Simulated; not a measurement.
# BN: energy over two strains, part 3 of 4

A grid of calculations on BN (Fmm2, No. 42; 2 atoms in the cell), to see where the energy is lowest and how it rises around there.

DFT LDA+D3(BJ), scalar-relativistic, plane waves, PAW. Earlier steps stand in the parts before.

## (7) The run at (3.7 %, −5 %)

Input file input.yaml:

```yaml
crystal:
  lattice:
    - [0.0, 2.9926388892, 2.0382966654]
    - [1.3193382913, 0.0, 2.0382966654]
    - [1.3193382913, 2.9926388892, 0.0]
  atoms:
    - { symbol: B, position: [0.0002266863, 0.0002266863, 0.9997733137] }
    - { symbol: "N", position: [0.6664733037, 0.6664733037, 0.3335266963] }
basis:
  ecutwfc: 520.0
kpoints:
  mp_grid: { grid: [12, 12, 12] }
hamiltonian:
  xc: lda
  pseudopotentials: { kind: paw, paw: { folder: soft_1 } }
  dispersion: d3bj
scf:
  occupations: { method: gaussian, width: 0.05 }
output:
  forces: true
  stress: true
  eigenvalues: true
  write_density: true
  write_potential: true
  elf: true
  volumetric_format: npy
relax:
  adjacent_minimum: "off"
  f_tol: 0.01
  max_steps: 30
```

Command:

```sh
> dft run input.yaml --threads 1 --pin off --max-ram 2048MiB --backend cpu --events-out ev --progress --plain --runs-dir out
```

Output:

```text
Warning: <dir> the record states the generating functional pbe (its physics header spells it `PBE`), which answers neither for hamiltonian.xc's functional nor for the lda family's — results may be inconsistent (PPs are generated against a specific XC)
Warning: <dir> the record states the generating functional pbe (its physics header spells it `PBE`), which answers neither for hamiltonian.xc's functional nor for the lda family's — results may be inconsistent (PPs are generated against a specific XC)
Warning: the engine holds no damping parameters fitted to this dispersion correction and functional, so the run takes those fitted to pbe (hamiltonian.dispersion, under Limitations)
Warning: output.stress: scf.convergence.dr2_threshold = 1e-7 eV (the SCF's general default) is looser than the 2e-10 eV advised for a printed stress (1e-10 eV for each atom of the cell: 2). What an SCF threshold leaves in a stress goes as its square root, and in the free energy as the threshold itself, and one threshold admits the most on a small cell: of the crystals measured, under no hybrid functional and no lock of the moments, on runs that ended without the residual-converged pass, on stresses that held no estimate of that error, the worst erred by over 100 MPa in a component at 1e-7 eV an atom and by under 5 at 1e-10. Every solve of this run answers to scf.convergence.dr2_threshold, and the tensor of one is reported: a single SCF on the reported geometry and on this run's grids (its basis.xc_grid and basis.ecutrho_ratio typed), with scf.convergence.dr2_threshold at 2e-10 eV or tighter, prints it and tightens no other solve. Else set scf.convergence.dr2_threshold to 2e-10 eV or tighter. The threshold is an SCF's pass mark: one that does not reach it within its budget of iterations ends unconverged, or closes short of it on a stop that the run arms, and scf.convergence.dr2_threshold's page says what that costs each kind of run
Warning: RAYON_NUM_THREADS=1 ignored (pool sized by the plan → 1); use --threads N
[... 7 set-up lines as earlier in the session ...]
Crystal: 2 atoms, lattice volume = 16.096 Å³
Basis set: ecut = 520 eV, 433 PW (Γ)
Bands: 8, of which v1, the nominal top of the filled ones, is band 4 counted from 1 (3 counted from 0)
[... 2 set-up lines as earlier in the session ...]
k-points: 280 of 1728 (time reversal used)
[... 10 set-up lines as earlier in the session ...]
SCF iter   1: F=—  HF=-527.841939 eV  |F-HF|=—  |Δ(HF+E_count)|=         —  Δρ=1.58e-1  dr2=3.76e0  ethr=3.10e-3  ⟨swp⟩=4.3  Hψ=15009  notcnv=0
preconditioner: auto → none  [insulator: Δε(μ)=4.440 eV  Ē_g=19.971 eV  σ=0.050 eV  W_gap=1.00  n_scr=2 (ndim 8)  ℏωp=26.2 eV  f_vac=0.000  D(μ)=0.00/eV (n_scr^D=0)  ε∞_Penn≈2.7]
SCF iter   2: F=—  HF=-526.556257 eV  |F-HF|=—  |Δ(HF+E_count)|=    1.29e0  Δρ=7.46e-2  dr2=4.91e-1  ethr=3.10e-3  ⟨swp⟩=3.0  Hψ=7460  notcnv=0
SCF iter   3: F=—  HF=-526.413198 eV  |F-HF|=—  |Δ(HF+E_count)|=   1.43e-1  Δρ=2.39e-2  dr2=5.20e-2  ethr=3.10e-3  ⟨swp⟩=2.2  Hψ=5015  notcnv=0
SCF iter   4: F=—  HF=-526.399708 eV  |F-HF|=—  |Δ(HF+E_count)|=   1.35e-2  Δρ=8.97e-3  dr2=7.06e-3  ethr=6.51e-4  ⟨swp⟩=1.6  Hψ=3910  notcnv=0
SCF iter   5: F=—  HF=-526.397933 eV  |F-HF|=—  |Δ(HF+E_count)|=   1.77e-3  Δρ=1.40e-3  dr2=1.59e-4  ethr=8.82e-5  ⟨swp⟩=2.5  Hψ=3882  notcnv=0
SCF iter   6: F=—  HF=-526.397909 eV  |F-HF|=—  |Δ(HF+E_count)|=   2.45e-5  Δρ=1.54e-4  dr2=2.04e-6  ethr=3.12e-8  ⟨swp⟩=8.7  Hψ=18233  notcnv=0
SCF iter   7: F=-526.397908 eV  HF=-526.397908 eV  |F-HF|=1.21e-9  |Δ(HF+E_count)|=   3.75e-7  Δρ=6.98e-6  dr2=4.42e-9  ethr=2.54e-8  ⟨swp⟩=9.2  Hψ=15607  notcnv=0
SCF 1 converged in 7 iterations: F = -526.397908 eV  dr2 = 4.42e-9
relax step   1: F+E_penalty+E_count = -526.39790821 eV  Δ(F+E_penalty+E_count) = +0.000e0 eV  max|allowed force component| = 1.897e0 eV/Å  Δτ_max = 0.0000 Å  (7 SCF iters, dr2 threshold 2.50e-6 eV, accepted)
[... 2 set-up lines as earlier in the session ...]
iter 1 solved again at ethr=2.22e-5 eV; its pass at ethr=3.10e-3 eV (dr2=1.78e-3 eV) is discarded
SCF iter   1: F=—  HF=-526.422794 eV  |F-HF|=—  |Δ(HF+E_count)|=         —  Δρ=4.23e-3  dr2=1.84e-3  ethr=2.22e-5  ⟨swp⟩=1.0  Hψ=12184  notcnv=0
preconditioner: auto → none  [insulator: Δε(μ)=2.951 eV  Ē_g=18.807 eV  σ=0.050 eV  W_gap=1.00  n_scr=2 (ndim 8)  ℏωp=26.2 eV  f_vac=0.000  D(μ)=0.00/eV (n_scr^D=0)  ε∞_Penn≈2.9]
SCF iter   2: F=—  HF=-526.422016 eV  |F-HF|=—  |Δ(HF+E_count)|=   7.78e-4  Δρ=1.46e-3  dr2=1.80e-4  ethr=2.22e-5  ⟨swp⟩=2.0  Hψ=3197  notcnv=0
SCF iter   3: F=—  HF=-526.421947 eV  |F-HF|=—  |Δ(HF+E_count)|=   6.89e-5  Δρ=2.46e-4  dr2=4.19e-6  ethr=1.25e-6  ⟨swp⟩=8.3  Hψ=17734  notcnv=0
SCF iter   4: F=—  HF=-526.421947 eV  |F-HF|=—  |Δ(HF+E_count)|=   3.34e-7  Δρ=1.09e-4  dr2=1.20e-6  ethr=5.24e-8  ⟨swp⟩=9.6  Hψ=15955  notcnv=0
SCF iter   5: F=-526.421946 eV  HF=-526.421946 eV  |F-HF|=1.27e-9  |Δ(HF+E_count)|=   2.86e-7  Δρ=1.54e-5  dr2=1.52e-8  ethr=1.50e-8  ⟨swp⟩=9.0  Hψ=15344  notcnv=0
SCF 2 converged in 5 iterations: F = -526.421946 eV  dr2 = 1.52e-8
relax step   2: F+E_penalty+E_count = -526.42194633 eV  Δ(F+E_penalty+E_count) = -2.404e-2 eV  max|allowed force component| = 1.034e0 eV/Å  Δτ_max = 0.0082 Å  (5 SCF iters, dr2 threshold 1.00e-4 eV, accepted)
SCF iter   1: F=—  HF=-526.433874 eV  |F-HF|=—  |Δ(HF+E_count)|=         —  Δρ=4.90e-3  dr2=2.46e-3  ethr=3.31e-4  ⟨swp⟩=3.6  Hψ=9961  notcnv=0
preconditioner: auto → none  [insulator: Δε(μ)=3.110 eV  Ē_g=18.793 eV  σ=0.050 eV  W_gap=1.00  n_scr=2 (ndim 8)  ℏωp=26.2 eV  f_vac=0.000  D(μ)=0.00/eV (n_scr^D=0)  ε∞_Penn≈2.9]
SCF iter   2: F=—  HF=-526.432840 eV  |F-HF|=—  |Δ(HF+E_count)|=   1.03e-3  Δρ=1.69e-3  dr2=2.40e-4  ethr=3.08e-5  ⟨swp⟩=1.1  Hψ=4541  notcnv=0
SCF iter   3: F=—  HF=-526.432748 eV  |F-HF|=—  |Δ(HF+E_count)|=   9.20e-5  Δρ=2.40e-4  dr2=2.74e-6  ethr=8.36e-7  ⟨swp⟩=8.8  Hψ=18351  notcnv=0
SCF iter   4: F=—  HF=-526.432749 eV  |F-HF|=—  |Δ(HF+E_count)|=   4.47e-7  Δρ=1.00e-4  dr2=1.22e-6  ethr=3.42e-8  ⟨swp⟩=9.4  Hψ=15819  notcnv=0
SCF iter   5: F=-526.432748 eV  HF=-526.432748 eV  |F-HF|=3.52e-9  |Δ(HF+E_count)|=   3.53e-7  Δρ=1.37e-5  dr2=1.02e-8  ethr=1.53e-8  ⟨swp⟩=9.2  Hψ=15469  notcnv=0
SCF 3 converged in 5 iterations: F = -526.432748 eV  dr2 = 1.02e-8
relax step   3: F+E_penalty+E_count = -526.43274847 eV  Δ(F+E_penalty+E_count) = -1.080e-2 eV  max|allowed force component| = 7.155e-2 eV/Å  Δτ_max = 0.0099 Å  (5 SCF iters, dr2 threshold 6.69e-5 eV, accepted)
SCF iter   1: F=—  HF=-526.432810 eV  |F-HF|=—  |Δ(HF+E_count)|=         —  Δρ=3.73e-4  dr2=1.40e-5  ethr=1.84e-6  ⟨swp⟩=2.5  Hψ=7754  notcnv=0
preconditioner: auto → none  [insulator: Δε(μ)=3.112 eV  Ē_g=18.797 eV  σ=0.050 eV  W_gap=1.00  n_scr=2 (ndim 8)  ℏωp=26.2 eV  f_vac=0.000  D(μ)=0.00/eV (n_scr^D=0)  ε∞_Penn≈2.9]
SCF iter   2: F=—  HF=-526.432804 eV  |F-HF|=—  |Δ(HF+E_count)|=   5.72e-6  Δρ=1.32e-4  dr2=1.41e-6  ethr=1.75e-7  ⟨swp⟩=1.1  Hψ=4527  notcnv=0
SCF iter   3: F=-526.432804 eV  HF=-526.432804 eV  |F-HF|=8.65e-10  |Δ(HF+E_count)|=   5.05e-7  Δρ=1.85e-5  dr2=1.60e-8  ethr=4.00e-9  ⟨swp⟩=9.6  Hψ=15894  notcnv=0
SCF 4 converged in 3 iterations: F = -526.432804 eV  dr2 = 1.60e-8
relax step   4: F+E_penalty+E_count = -526.43280353 eV  Δ(F+E_penalty+E_count) = -5.507e-5 eV  max|allowed force component| = 4.824e-4 eV/Å  Δτ_max = 0.0008 Å  (3 SCF iters, dr2 threshold 3.20e-7 eV, accepted)
iter 1 solved again at ethr=2.00e-10 eV; its pass at ethr=3.10e-3 eV (dr2=1.60e-8 eV) is discarded
SCF iter   1: F=—  HF=-526.432804 eV  |F-HF|=—  |Δ(HF+E_count)|=         —  Δρ=1.85e-5  dr2=1.60e-8  ethr=2.00e-10  ⟨swp⟩=1.0  Hψ=11200  notcnv=0
preconditioner: auto → none  [insulator: Δε(μ)=3.111 eV  Ē_g=18.797 eV  σ=0.050 eV  W_gap=1.00  n_scr=2 (ndim 8)  ℏωp=26.2 eV  f_vac=0.000  D(μ)=0.00/eV (n_scr^D=0)  ε∞_Penn≈2.9]
SCF iter   2: F=-526.432804 eV  HF=-526.432804 eV  |F-HF|=4.60e-10  |Δ(HF+E_count)|=  8.45e-10  Δρ=8.57e-6  dr2=3.14e-9  ethr=2.00e-10  ⟨swp⟩=6.5  Hψ=9147  notcnv=0
SCF 5 converged in 2 iterations: F = -526.432804 eV  dr2 = 3.14e-9
relax step   5: F+E_penalty+E_count = -526.43280353 eV  Δ(F+E_penalty+E_count) = -2.171e-9 eV  max|allowed force component| = 5.002e-4 eV/Å  Δτ_max = 0.0000 Å  (2 SCF iters, accepted)
SCF converged after 2 iterations
Free energy (F): -526.432804 eV
Harris-Foulkes:  -526.432804 eV  (|F-HF|=4.60e-10)
Internal energy: -526.432804 eV  (E = F + TS)
E sigma→0 (E₀):  -526.432804 eV
Fermi energy:    7.967323 eV
--- Per-component energies (eV) ---
  E_band       = -10.687613
  E_kinetic    = 181.833266
  E_local      = -281.992577  (includes V_loc(G=0)·N_el)
  E_nonlocal   = 45.204310
  E_hartree    = 91.314867
  E_xc         = -91.121227
  E_vxc        = -112.988398  (∫ρ·V_xc dr)
  E_paw        = -192.031153  (= ΣΔE_a)
  E_vpaw       = -25.373587  (= ΣTr[D̂ρ^β])
  E_aug_tail   = -0.000051  (compensation charges beyond the density's cutoff)
  E_ewald      = -279.443514
  E_disp       = -0.322603  (pairwise vdW)
  E_core_change = 0.125878  (= ΣΔE_core)
  E_smearing   = -0.000000  (= −TS)
  E_closure    = 0.000000  (closes the sum)
  Σ components = -526.432804   (vs F -526.432804, Δ=0.00e0)
--- Forces (eV/Å), atoms counted from 1 ---
  atom   1  B     -0.00000000     0.00000000     0.00049796
  atom   2  N      0.00000000     0.00000000    -0.00050241
  max |Σ_I F_I| component: 4.45e-6 eV/Å
--- Stress (GPa, compression-positive) ---
      -43.578885      -0.000000      -0.000000
       -0.000000      -0.551610       0.000000
       -0.000000       0.000000      35.319511
  P = ⅓ Tr σ = -2.9370 GPa (-29.370 kbar)
--- Band table (eV; the first three rows and the last of 280) ---
  k-point 0: bands = ["-12.1348", "2.2611", "3.9827", "5.0045", "11.4495", "17.0043", "17.5277", "18.6639"]
  k-point 1: bands = ["-11.9934", "2.3307", "3.5256", "4.6667", "11.8152", "17.1478", "17.9232", "18.2576"]
  k-point 2: bands = ["-11.5777", "2.1516", "2.6132", "4.0310", "12.7326", "16.6217", "17.5037", "19.4434"]
  k-point 279: bands = ["-8.2334", "-3.0403", "0.4527", "6.3831", "12.5120", "13.5676", "19.1530", "21.3170"]
--- Relaxed structure (5 steps of the walk, 5 accepted, 0 SCFs on fresh bases) ---
  F+E_penalty+E_count = -526.43280353 eV   max|allowed force component| = 5.002e-4 eV/Å
  atoms:
    - { symbol: B, position: [0.004856506424641019, 0.004856506424641019, 0.995143493575359] }
    - { symbol: N, position: [0.661843483575359, 0.661843483575359, 0.33815651642464095] }
```

It took 16 s on 1 thread of Intel Xeon 6975P-C (Granite Rapids), shared host; peak memory 0.43 GiB.

The steps of the relaxation:

| step | energy from step 1 (eV/cell) | largest force component (eV/Å) |
| --- | --- | --- |
| 1 | 0.0000 | 1.8971 |
| 2 | -0.0240 | 1.0343 |
| 3 | -0.0348 | 0.0716 |
| 4 | -0.0349 | 0.0005 |
| 5 | -0.0349 | 0.0005 |

Step 1 is the start.

The maps below are laid out on this run's own conventional cell (a, b, c = 2.639, 5.985, 4.077 Å).

Density in a lattice plane of the grid's cell (edges 2.64 and 4.08 Å, at 0.000 of the third edge), which holds B and N.

Values in e/Å³, 12 rows by 8 columns:
```
1.11 0.90 0.57 0.39 0.35 0.39 0.57 0.90
2.05 1.37 0.59 0.24 0.16 0.24 0.59 1.37
3.59 2.51 1.01 0.39 0.25 0.39 1.01 2.51
3.49 3.33 1.66 0.77 0.53 0.77 1.66 3.32
3.36 2.90 1.72 1.05 0.66 1.05 1.72 2.91
1.26 1.14 1.02 0.79 0.34 0.79 1.03 1.13
0.35 0.39 0.57 0.90 1.11 0.90 0.57 0.39
0.16 0.24 0.59 1.37 2.05 1.37 0.59 0.24
0.25 0.39 1.01 2.51 3.59 2.51 1.01 0.39
0.53 0.77 1.66 3.32 3.49 3.33 1.66 0.77
0.66 1.05 1.72 2.91 3.36 2.90 1.72 1.05
0.34 0.79 1.03 1.13 1.26 1.14 1.02 0.79
```
Columns run along the first of these edges and rows up along the second, over one cell in 8 and 12 even steps from the bottom left corner. Atoms in the plane (fractional): B at (0.00, 0.00), B at (0.50, 0.50), N at (0.00, 0.66), N at (0.50, 0.16).

ELF in the same plane.

Values, 12 rows by 8 columns:
```
0.51 0.42 0.33 0.30 0.29 0.29 0.33 0.42
0.92 0.82 0.44 0.11 0.05 0.11 0.44 0.82
0.58 0.68 0.64 0.34 0.14 0.34 0.64 0.68
0.01 0.47 0.82 0.67 0.30 0.67 0.82 0.47
0.40 0.75 0.91 0.65 0.09 0.65 0.91 0.75
0.73 0.79 0.74 0.21 0.01 0.22 0.74 0.79
0.29 0.29 0.33 0.42 0.51 0.42 0.33 0.30
0.05 0.11 0.44 0.82 0.92 0.82 0.44 0.11
0.14 0.34 0.64 0.68 0.58 0.68 0.64 0.34
0.30 0.67 0.82 0.47 0.01 0.47 0.82 0.67
0.09 0.65 0.91 0.75 0.40 0.75 0.91 0.65
0.01 0.22 0.74 0.79 0.73 0.79 0.74 0.21
```
Columns run along the first of these edges and rows up along the second, over one cell in 8 and 12 even steps from the bottom left corner. Atoms in the plane (fractional): B at (0.00, 0.00), B at (0.50, 0.50), N at (0.00, 0.66), N at (0.50, 0.16).

Both are smooth fields of the valence electrons: close to the nuclei they are not physical.

Outside the cores ELF peaks at 0.92 on the B–N line, 0.7 Å from B.

On the map this point reads 113 meV/atom.

## (8) Point (−3.7 %, 15 %)

Changes to input.yaml since step 7:

```diff
@@ -2,5 +2,5 @@
   lattice:
-    - [0.0, 2.9926388892, 2.0382966654]
-    - [1.3193382913, 0.0, 2.0382966654]
-    - [1.3193382913, 2.9926388892, 0.0]
+    - [0.0, 2.9120922996, 2.4674117529]
+    - [1.1038600397, 0.0, 2.4674117529]
+    - [1.1038600397, 2.9120922996, 0.0]
   atoms:
@@ -22,6 +22,2 @@
   eigenvalues: true
-  write_density: true
-  write_potential: true
-  elf: true
-  volumetric_format: npy
 relax:
```

Command:

```sh
> dft run input.yaml --threads 1 --pin off --max-ram 2048MiB --backend cpu --events-out ev --progress --plain --runs-dir out
```

Output, cut to the lines that bear on the results:

```text
[...]
relax step   4: F+E_penalty+E_count = -525.29132871 eV  Δ(F+E_penalty+E_count) = -8.746e-8 eV  max|allowed force component| = 7.658e-3 eV/Å  Δτ_max = 0.0000 Å  (2 SCF iters, accepted)
SCF converged after 2 iterations
Free energy (F): -525.291329 eV
[...]
E sigma→0 (E₀):  -525.291329 eV
Fermi energy:    7.224422 eV
[...]
--- Forces (eV/Å), atoms counted from 1 ---
[...]
  k-point 0: bands = ["-11.9240", "2.8679", "3.0722", "6.7876", "10.3087", "14.7834", "18.8020", "20.3080"]
[...]
--- Relaxed structure (4 steps of the walk, 4 accepted, 0 SCFs on fresh bases) ---
  F+E_penalty+E_count = -525.29132871 eV   max|allowed force component| = 7.658e-3 eV/Å
  atoms:
    - { symbol: B, position: [-0.0033628533778420934, -0.0033628533778420934, 1.003362853377842] }
    - { symbol: N, position: [0.6700628433778422, 0.6700628433778422, 0.32993715662215783] }
```

Wall time 13 s (1 thread of Intel Xeon 6975P-C (Granite Rapids), shared host); peak memory 0.42 GiB.

On the map this point reads 684 meV/atom.

## (9) The run at (−7.3 %, −15 %)

Changes to input.yaml since step 8:

```diff
@@ -2,5 +2,5 @@
   lattice:
-    - [0.0, 2.9120922996, 2.4674117529]
-    - [1.1038600397, 0.0, 2.4674117529]
-    - [1.1038600397, 2.9120922996, 0.0]
+    - [0.0, 3.4771296534, 1.8237391217]
+    - [1.2447783427, 0.0, 1.8237391217]
+    - [1.2447783427, 3.4771296534, 0.0]
   atoms:
```

Command:

```sh
> dft run input.yaml --threads 1 --pin off --max-ram 2048MiB --backend cpu --events-out ev --progress --plain --runs-dir out
```

Output, cut to the lines that bear on the results:

```text
[...]
relax step   4: F+E_penalty+E_count = -525.19063535 eV  Δ(F+E_penalty+E_count) = -1.369e-8 eV  max|allowed force component| = 5.399e-3 eV/Å  Δτ_max = 0.0000 Å  (2 SCF iters, accepted)
SCF converged after 2 iterations
Free energy (F): -525.190635 eV
[...]
E sigma→0 (E₀):  -525.190635 eV
Fermi energy:    8.007782 eV
[...]
--- Forces (eV/Å), atoms counted from 1 ---
[...]
--- Band table (eV; the first three rows and the last of 280) ---
  k-point 0: bands = ["-13.5639", "-0.3268", "3.5901", "6.0920", "9.9148", "19.1832", "19.4976", "21.2242"]
[...]
--- Relaxed structure (4 steps of the walk, 4 accepted, 0 SCFs on fresh bases) ---
  F+E_penalty+E_count = -525.19063535 eV   max|allowed force component| = 5.399e-3 eV/Å
  atoms:
    - { symbol: B, position: [0.011567772495103011, 0.011567772495102789, 0.9884322275048971] }
    - { symbol: N, position: [0.6551322175048973, 0.655132217504897, 0.34486778249510286] }
```

Run time: 12 s. Hardware: 1 thread of Intel Xeon 6975P-C (Granite Rapids), shared host; peak memory 0.42 GiB.

Energy on the map's scale: 735 meV/atom.

## (10) Point (−7.3 %, −5 %)

Changes to input.yaml since step 9:

```diff
@@ -2,5 +2,5 @@
   lattice:
-    - [0.0, 3.4771296534, 1.8237391217]
-    - [1.2447783427, 0.0, 1.8237391217]
-    - [1.2447783427, 3.4771296534, 0.0]
+    - [0.0, 3.3257262896, 2.0382966654]
+    - [1.1826450521, 0.0, 2.0382966654]
+    - [1.1826450521, 3.3257262896, 0.0]
   atoms:
```

Command:

```sh
> dft run input.yaml --threads 1 --pin off --max-ram 2048MiB --backend cpu --events-out ev --progress --plain --runs-dir out
```

Output, cut to the lines that bear on the results:

```text
Warning: <dir> the record states the generating functional pbe (its physics header spells it `PBE`), which answers neither for hamiltonian.xc's functional nor for the lda family's — results may be inconsistent (PPs are generated against a specific XC)
[...]
Warning: the engine holds no damping parameters fitted to this dispersion correction and functional, so the run takes those fitted to pbe (hamiltonian.dispersion, under Limitations)
Warning: output.stress: scf.convergence.dr2_threshold = 1e-7 eV (the SCF's general default) is looser than the 2e-10 eV advised for a printed stress (1e-10 eV for each atom of the cell: 2). What an SCF threshold leaves in a stress goes as its square root, and in the free energy as the [...]
Warning: RAYON_NUM_THREADS=1 ignored (pool sized by the plan → 1); use --threads N
[...]
Fermi energy:    7.552372 eV
[...]
--- Forces (eV/Å), atoms counted from 1 ---
  atom   1  B      0.00000000     0.00000000    -0.00146476
  atom   2  N      0.00000000     0.00000000     0.00147882
[...]
--- Stress (GPa, compression-positive) ---
       72.354023       0.000000       0.000000
        0.000000      -4.195697       0.000000
        0.000000       0.000000      75.415164
  P = ⅓ Tr σ = 47.8578 GPa (478.578 kbar)
--- Band table (eV; the first three rows and the last of 280) ---
  k-point 0: bands = ["-13.1300", "0.3288", "4.4260", "4.4986", "10.2831", "18.6158", "18.6573", "20.6636"]
[...]
--- Relaxed structure (3 steps of the walk, 3 accepted, 0 SCFs on fresh bases) ---
  F+E_penalty+E_count = -526.28310164 eV   max|allowed force component| = 1.472e-3 eV/Å
  atoms:
    - { symbol: B, position: [0.00030574205371827756, 0.00030574205371827756, 0.9996942579462818] }
    - { symbol: N, position: [0.6663942479462818, 0.6663942479462818, 0.33360575205371823] }
```

Run time: 8.3 s. Hardware: 1 thread of Intel Xeon 6975P-C (Granite Rapids), shared host; peak memory 0.43 GiB.

Step by step:

| step | E - E(step 1) (eV/cell) | largest force component (eV/Å) |
| --- | --- | --- |
| 1 | 0.0000 | 0.0406 |
| 2 | 0.0000 | 0.0241 |
| 3 | 0.0000 | 0.0015 |

Step 1 is the start.

That is 188 meV/atom from the zero.

## (11) Grid point (−3.7 %, −10 %)

Changes to input.yaml since step 10:

```diff
@@ -2,5 +2,5 @@
   lattice:
-    - [0.0, 3.3257262896, 2.0382966654]
-    - [1.1826450521, 0.0, 2.0382966654]
-    - [1.1826450521, 3.3257262896, 0.0]
+    - [0.0, 3.2906007092, 1.9310178936]
+    - [1.2591932661, 0.0, 1.9310178936]
+    - [1.2591932661, 3.2906007092, 0.0]
   atoms:
```

Command:

```sh
> dft run input.yaml --threads 1 --pin off --max-ram 2048MiB --backend cpu --events-out ev --progress --plain --runs-dir out
```

Output, cut to the lines that bear on the results:

```text
[...]
relax step   6: F+E_penalty+E_count = -526.07769743 eV  Δ(F+E_penalty+E_count) = -1.917e-10 eV  max|allowed force component| = 3.967e-3 eV/Å  Δτ_max = 0.0000 Å  (2 SCF iters, accepted)
SCF converged after 2 iterations
Free energy (F): -526.077697 eV
[...]
E sigma→0 (E₀):  -526.077697 eV
Fermi energy:    8.006708 eV
[...]
--- Forces (eV/Å), atoms counted from 1 ---
[...]
--- Band table (eV; the first three rows and the last of 280) ---
  k-point 0: bands = ["-13.0187", "0.5490", "3.7241", "5.3868", "10.4023", "18.1897", "18.5621", "20.2372"]
[...]
--- Relaxed structure (6 steps of the walk, 6 accepted, 0 SCFs on fresh bases) ---
  F+E_penalty+E_count = -526.07769743 eV   max|allowed force component| = 3.967e-3 eV/Å
  atoms:
    - { symbol: B, position: [0.007122441294319143, 0.007122441294319254, 0.9928775587056808] }
    - { symbol: N, position: [0.6595775487056807, 0.6595775487056807, 0.34042245129431925] }
```

It took 16 s on 1 thread of Intel Xeon 6975P-C (Granite Rapids), shared host; peak memory 0.42 GiB.

That is 291 meV/atom from the zero.

## (12) Grid point (−7.3 %, 15 %)

Changes to input.yaml since step 11:

```diff
@@ -2,5 +2,5 @@
   lattice:
-    - [0.0, 3.2906007092, 1.9310178936]
-    - [1.2591932661, 0.0, 1.9310178936]
-    - [1.2591932661, 3.2906007092, 0.0]
+    - [0.0, 3.0229195619, 2.4674117529]
+    - [1.0583784711, 0.0, 2.4674117529]
+    - [1.0583784711, 3.0229195619, 0.0]
   atoms:
```

Command:

```sh
> dft run input.yaml --threads 1 --pin off --max-ram 2048MiB --backend cpu --events-out ev --progress --plain --runs-dir out
```

Output, cut to the lines that bear on the results:

```text
[...]
relax step   6: F+E_penalty+E_count = -524.75546741 eV  Δ(F+E_penalty+E_count) = -1.877e-8 eV  max|allowed force component| = 4.905e-3 eV/Å  Δτ_max = 0.0000 Å  (2 SCF iters, accepted)
SCF converged after 2 iterations
Free energy (F): -524.755467 eV
[...]
E sigma→0 (E₀):  -524.755402 eV
Entropy (-TS):   -0.000131 eV (-0.066 meV/atom)
Fermi energy:    7.800464 eV
[...]
--- Forces (eV/Å), atoms counted from 1 ---
[...]
--- Band table (eV; the first three rows and the last of 280) ---
  k-point 0: bands = ["-12.2504", "2.1833", "2.5034", "7.8047", "10.0964", "14.3753", "18.9057", "21.2225"]
[...]
--- Relaxed structure (6 steps of the walk, 6 accepted, 0 SCFs on fresh bases) ---
  F+E_penalty+E_count = -524.75546741 eV   max|allowed force component| = 4.905e-3 eV/Å
  atoms:
    - { symbol: B, position: [-0.005972016541931659, -0.005972016541931548, 1.0059720165419317] }
    - { symbol: N, position: [0.6726720065419316, 0.6726720065419318, 0.3273279934580683] }
```

Wall time 16 s (1 thread of Intel Xeon 6975P-C (Granite Rapids), shared host); peak memory 0.43 GiB.

On the map this point reads 952 meV/atom.

(Part 3 of 4 ends here.)
